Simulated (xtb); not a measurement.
# C4H11N (isobutylamine) at GFN2-xTB

What is the electronic atomisation energy of C4H11N (isobutylamine) at GFN2-xTB? 

The calculation is run with xtb 6.7.1.

6 further runs of the same task are left out: 6 set aside as unsound or not needed.

**The experiment to reproduce.**

From CRC Handbook of Chemistry and Physics, for the gas at 298.15 K: atomisation enthalpy 5836.6 kJ/mol.

How close the calculation comes is told below.

## 1. Starting point

The species is C4H11N (16 atoms), meant as a singlet with charge 0. As SMILES, `CC(C)CN`. The coordinates come from a PBE0-D4/def2-TZVP relaxation. This is one conformer, not always the lowest.

Bond lengths: C1–C2 1.521 Å, C2–C3 1.521 Å, C2–C4 1.534 Å, C4–N5 1.451 Å, C1–H6 1.094 Å, C1–H7 1.095 Å, C1–H8 1.093 Å, C2–H9 1.098 Å, C3–H10 1.094 Å, C3–H11 1.093 Å, C3–H12 1.095 Å, C4–H13 1.095 Å, C4–H14 1.095 Å, N5–H15 1.012 Å, N5–H16 1.012 Å. Some angles: C1–C2–C3 111.1°, C1–C2–C4 111.8°, C3–C2–C4 111.8°, C2–C4–N5 117.5°, C1–C2–H9 107.9°, C3–C2–H9 107.9°, C4–C2–H9 106.0°, C2–C1–H6 111.5°, C2–C1–H7 111.2°, C2–C1–H8 111.2°.

## 2. Energy and gradient at GFN2-xTB

The input, start.xyz:

```xyz
16

C      0.54117     0.65799    -1.30606
C      0.41169    -0.44802    -0.26938
C     -0.90349    -1.19648    -0.42702
C      0.59813     0.08326     1.15783
N     -0.36158     1.05842     1.64163
H      1.49410     1.18608    -1.21090
H     -0.26289     1.39342    -1.20271
H      0.48040     0.25747    -2.32089
H      1.22860    -1.16291    -0.43502
H     -0.99354    -2.00556     0.30327
H     -0.99186    -1.63440    -1.42422
H     -1.75863    -0.52636    -0.29394
H      0.58825    -0.76441     1.85161
H      1.59487     0.53054     1.23805
H     -0.36420     1.88842     1.06288
H     -1.30101     0.68255     1.63487
```

The run is started by

```
$ xtb start.xyz --gfn2 --grad --parallel 1 | tee start.out
```

Output:

```text
* xtb version 6.7.1
[...]
          :  # basis functions                  31          :
[...]
          :  # electrons                        32          :
[...]
          :  Hamiltonian                  GFN2-xTB          :
[...]
          :  net charge                          0          :
          :  unpaired electrons                  0          :
[...]
   *** convergence criteria satisfied after 9 iterations ***
[...]
         ::                     SUMMARY                     ::
         :::::::::::::::::::::::::::::::::::::::::::::::::::::
         :: total energy             -17.083839065999 Eh    ::
         :: gradient norm              0.018386298005 Eh/a0 ::
         :: HOMO-LUMO gap             11.277381748985 eV    ::
         ::.................................................::
         :: SCC energy               -17.320698212069 Eh    ::
         :: -> isotropic ES            0.013108820133 Eh    ::
         :: -> anisotropic ES          0.006550743917 Eh    ::
         :: -> anisotropic XC          0.013014710303 Eh    ::
         :: -> dispersion             -0.008613915532 Eh    ::
         :: repulsion energy           0.236859146071 Eh    ::
         :: add. restraining           0.000000000000 Eh    ::
         :: total charge              -0.000000000000 e     ::
         :::::::::::::::::::::::::::::::::::::::::::::::::::::
[...]
        16        2.0000           -0.3604996              -9.8097 (HOMO)
        17                          0.0539365               1.4677 (LUMO)
[...]
     #   Z          covCN         q      C6AA      α(0)
     1   6 C        3.753    -0.099    22.451     6.757
     2   6 C        3.849    -0.019    20.877     6.499
     3   6 C        3.753    -0.099    22.451     6.757
     4   6 C        3.734     0.014    20.434     6.452
     5   7 N        2.628    -0.341    28.785     7.968
     6   1 H        0.924     0.031     2.573     2.508
     7   1 H        0.924     0.030     2.586     2.515
     8   1 H        0.924     0.031     2.567     2.505
     9   1 H        0.923     0.025     2.666     2.553
    10   1 H        0.924     0.031     2.573     2.508
    11   1 H        0.924     0.031     2.567     2.505
    12   1 H        0.924     0.030     2.586     2.515
    13   1 H        0.924     0.031     2.579     2.511
    14   1 H        0.924     0.031     2.579     2.511
[...]
molecular dipole:
                 x           y           z       tot (Debye)
 q only:       -0.063      -0.045      -0.198
   full:       -0.198      -0.106      -0.548       1.506
molecular quadrupole (traceless):
[...]
          | TOTAL ENERGY              -17.083839065999 Eh   |
          | GRADIENT NORM               0.018386298005 Eh/α |
          | HOMO-LUMO GAP              11.277381748985 eV   |
           -------------------------------------------------
[...]
```

Standard error:

```text
normal termination of xtb
```

Wall time 0.034 s (1 thread of Intel Xeon Platinum 8488C (Sapphire Rapids), shared host).

## 3. The C atom: a single-point energy at GFN2-xTB

The input, mol.coord:

```
$coord
      0.000000000000      0.000000000000      0.000000000000  c
$end
```

Run the same way, it converges to -1.79330 Eh (log not shown).

## 4. The H atom: the energy at GFN2-xTB

The input, struc.xyz:

```xyz
1

H      0.00000000     0.00000000     0.00000000
```

Run the same way, it converges to -0.39348 Eh (log not shown).

## 5. The N atom: a single-point energy at GFN2-xTB

The input, coord:

```
$coord
      0.000000000000      0.000000000000      0.000000000000  n
$end
```

Run the same way, it converges to -2.60582 Eh (log not shown).

## 6. Results

Level: GFN2-xTB.

```
                                quantity          value
                  molecule: total energy   -17.08384 Eh
                 molecule: dipole moment         1.51 D
                   molecule: HOMO energy       -9.81 eV
                   molecule: LUMO energy        1.47 eV
                 molecule: HOMO–LUMO gap       11.28 eV
             molecule: dispersion energy  -22.62 kJ/mol
      molecule: largest force on an atom     0.456 eV/Å
molecule: mean polarisability (D4 model)     60.9 bohr³
                    C atom: total energy    -1.79330 Eh
                   C atom: dipole moment         0.00 D
     C atom: HOMO energy (partly filled)      -12.88 eV
                     C atom: LUMO energy      -12.88 eV
  C atom: mean polarisability (D4 model)     12.3 bohr³
                    H atom: total energy    -0.39348 Eh
                   H atom: dipole moment         0.00 D
     H atom: HOMO energy (partly filled)      -10.71 eV
  H atom: mean polarisability (D4 model)      5.0 bohr³
                    N atom: total energy    -2.60582 Eh
                   N atom: dipole moment         0.00 D
     N atom: HOMO energy (partly filled)      -12.67 eV
  N atom: mean polarisability (D4 model)      7.5 bohr³
           electronic atomisation energy      80.995 eV
```

In words: The method runs without spin polarisation, so open shells lack the exchange term that lowers high spin: such energies come out too high. The largest force (molecule) is 0.46 eV/Å: the shape isn't a stationary point for this species at this level. Taking the molecule apart into free atoms costs 81.00 eV (1868 kcal/mol), before zero-point energy and without spin-orbit coupling. With the thermal term of GFN1-xTB and the atoms' spin-orbit lowering this is an atomisation enthalpy of 7506 kJ/mol at 298 K; the measured one is 5837 kJ/mol (CRC Handbook of Chemistry and Physics), an error of +1669 kJ/mol. Tight-binding and semi-empirical models aren't fitted to free atoms, so this value can be far from the true one. Mulliken charges (molecule) run from -0.34 on N5 to +0.14 on H16.
